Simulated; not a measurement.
# CaPb3 (Pm-3m): test of the smearing width in Python

How much does the smearing width move the energy of CaPb3 (Pm-3m)? Wanted for CaPb3 (Pm-3m): a test of the smearing width.

Program: an electronic-structure code through its Python package. Level of theory: DFT PBEsol+D3(BJ), plane waves, PAW. These are calculated values, not measurements.

**1. The system**

It takes space group Pm-3m (No. 221, cubic). The conventional cell has a = 4.891 Å, b = 4.891 Å, c = 4.891 Å, α = 90.00°, β = 90.00°, γ = 90.00°. Ca (site symmetry m-3m) has 12 Pb at 3.46 Å as nearest neighbours. Around Pb (site symmetry 4/mmm) lie 4 Ca at 3.46 Å and 8 Pb at 3.46 Å.

No structure file is read: the coordinates are typed or built in the script.

**2. The script**

File run_smear.py:

```python
'''How the energy of CaPb3 depends on the smearing.'''

import warnings

import dft as az
import matplotlib.pyplot as plt

FUNCTIONAL = 'pbesol'
VDW = 'd3bj'
CUTOFF_EV = 470
SCF_TOL = 1e-09


def main() -> None:
    warnings.simplefilter('ignore', az.DeckWarning)

    structure = (
        az.Lattice.cubic(4.891)
        .space_group(221)
        .atom('Ca', (0.0, 0.0, 0.0))
        .atom('Pb', (0.0, 0.5, 0.5))
    )

    calculation = (
        structure.calculation()
        .functional(FUNCTIONAL, dispersion=VDW)
        .pseudopotentials('paw')
        .basis(CUTOFF_EV)
        .kpoints(5)
        .scf(tolerance=SCF_TOL)
    )

    rows = []
    for value in [0.25, 0.15, 0.1, 0.05, 0.025]:
        report = calculation.occupations('gaussian', width=value).run(threads=1).report
        rows.append((value, report['free_energy_ev'] / len(report['lattice']['sites']), report['n_iterations'], report['n_kpoints']))

    print('  width (eV)   F/atom (eV)    iterations      k-points')
    for row in rows:
        print(f'{str(row[0]):>12s}  {row[1]:12.5f}  {row[2]:12d}  {row[3]:12d}')

    # the last row is the reference
    for row in rows[:-1]:
        shift = 1000 * (row[1] - rows[-1][1])
        print(f'{row[0]}: {shift:+.2f} meV/atom' + ('  (within 2 meV)' if abs(shift) < 2 else ''))
    plt.figure(figsize=(4.5, 3))
    plt.plot([str(row[0]) for row in rows], [1000 * (row[1] - rows[-1][1]) for row in rows], 'o-')
    plt.xlabel('width (eV)')
    plt.ylabel('F - F(last) (meV/atom)')
    plt.tight_layout()
    plt.savefig('smear.png', dpi=100)


if __name__ == '__main__':
    main()
```

**3. Running it**

Launch:

```console
$ python run_smear.py
```

What it wrote:

```text
  width (eV)   F/atom (eV)    iterations      k-points
        0.25   -9265.40500             8            10
        0.15   -9265.39586             8            10
         0.1   -9265.39284             7            10
        0.05   -9265.39127             7            10
       0.025   -9265.39107             7            10
0.25: -13.93 meV/atom
0.15: -4.79 meV/atom
0.1: -1.77 meV/atom  (within 2 meV)
0.05: -0.21 meV/atom  (within 2 meV)
```

It took 11 s on 1 thread of Arm Neoverse V2, shared host; peak memory 0.45 GiB.

**4. What each run gave**

From the records of these 5 runs:

| run | width (eV) | energy from run 5 (meV/atom) | the same at zero width (meV/atom) | SCF cycles | CPU time (s) |
| --- | --- | --- | --- | --- | --- |
| 1 | 0.25 | -13.93 | -0.50 | 8 | 2 |
| 2 | 0.15 | -4.79 | 0.55 | 8 | 2 |
| 3 | 0.1 | -1.77 | 0.53 | 7 | 1.8 |
| 4 | 0.05 | -0.21 | 0.07 | 7 | 1.9 |
| 5 | 0.025 | 0.00 | 0.00 | 7 | 1.9 |

Energies are free energies F = E - TS of the smeared occupations. 

**5. Summary of results**

| quantity | value |
| --- | --- |
| runs compared | 5 |
| last run but one, from the last | -0.21 meV/atom |
| within 5 meV/atom of the last run from | 0.15 |

What this shows: Going from 0.025 to 0.25 eV changes F by -13.9 meV an atom. With this scheme F falls roughly as the square of the width; the report's estimate for zero width (energy_sigma0_ev) moves by only -0.5 meV. Reading the output:
- For a metal this k-point mesh is coarse: on a finer one energies can move by several to tens of meV an atom and pressures by half a GPa or more, differences at one mesh by less.
- The free energy holds a sizeable smearing term, which stands for no physical temperature.
- The narrowest width needs the finest mesh, so the last row is no converged reference.
- Spin-orbit coupling, which matters for elements this heavy, is left out.
